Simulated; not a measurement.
Relaxation of a periodic cell of 13 atoms, Li$_{4}$Si$_{4}$B$_{4}$F (host LiSiB, host structure F-43m, interstitial F), to a largest force component of 0.03 eV/Å in at most 60 steps.

Theory: DFT PBE, scalar-relativistic, plane waves, PAW. Settings: cutoff 420 eV, k mesh 4x4x4, gaussian smearing 0.1 eV, no spin polarisation.

```xyz
13
Lattice="5.0095 0.0000 0.0000 0.0000 5.0095 0.0000 0.0000 0.0000 5.0095" Properties=species:S:1:pos:R:3
Li 0.000 0.000 0.000
Si 2.505 2.505 2.505
B 3.757 3.757 3.757
Li 2.505 2.505 0.000
Si 0.000 0.000 2.505
B 1.252 1.252 3.757
Li 2.505 0.000 2.505
Si 0.000 2.505 0.000
B 1.252 3.757 1.252
Li 0.000 2.505 2.505
Si 2.505 0.000 0.000
B 3.757 1.252 1.252
F -1.255 3.756 6.375
```

Task: Where does it end, and by what steps?

Result: The run converged. Limits of this set-up: coarse k mesh, odd electron count without spin. After 3 steps the energy has fallen by 0.054 eV; F13 moved furthest, 0.09 Å.

```json
{"step": "0", "energy less start (eV)": "0.0000", "largest force component (eV/Å)": "0.718", "accepted": "yes"}
{"step": "1", "energy less start (eV)": "-0.0334", "largest force component (eV/Å)": "0.169", "accepted": "yes"}
{"step": "2", "energy less start (eV)": "-0.0437", "largest force component (eV/Å)": "0.059", "accepted": "yes"}
{"step": "3", "energy less start (eV)": "-0.0541", "largest force component (eV/Å)": "0.013", "accepted": "yes"}
```

```xyz
13
Lattice="5.0095 0.0000 0.0000 0.0000 5.0095 0.0000 0.0000 0.0000 5.0095" Properties=species:S:1:pos:R:3
Li -0.023 -0.023 0.030
Si 2.481 2.481 2.535
B 3.757 3.757 3.769
Li 2.527 2.527 0.030
Si 0.023 0.023 2.535
B 1.252 1.252 3.765
Li 2.528 -0.024 2.489
Si 0.023 2.482 -0.016
B 1.252 3.757 1.260
Li -0.024 2.528 2.489
Si 2.482 0.023 -0.016
B 3.757 1.252 1.260
F -1.253 3.756 6.282
```

Time of the run: 28 s on 2 threads of Arm Neoverse V1 (shared host), peak memory 0.43 GiB.
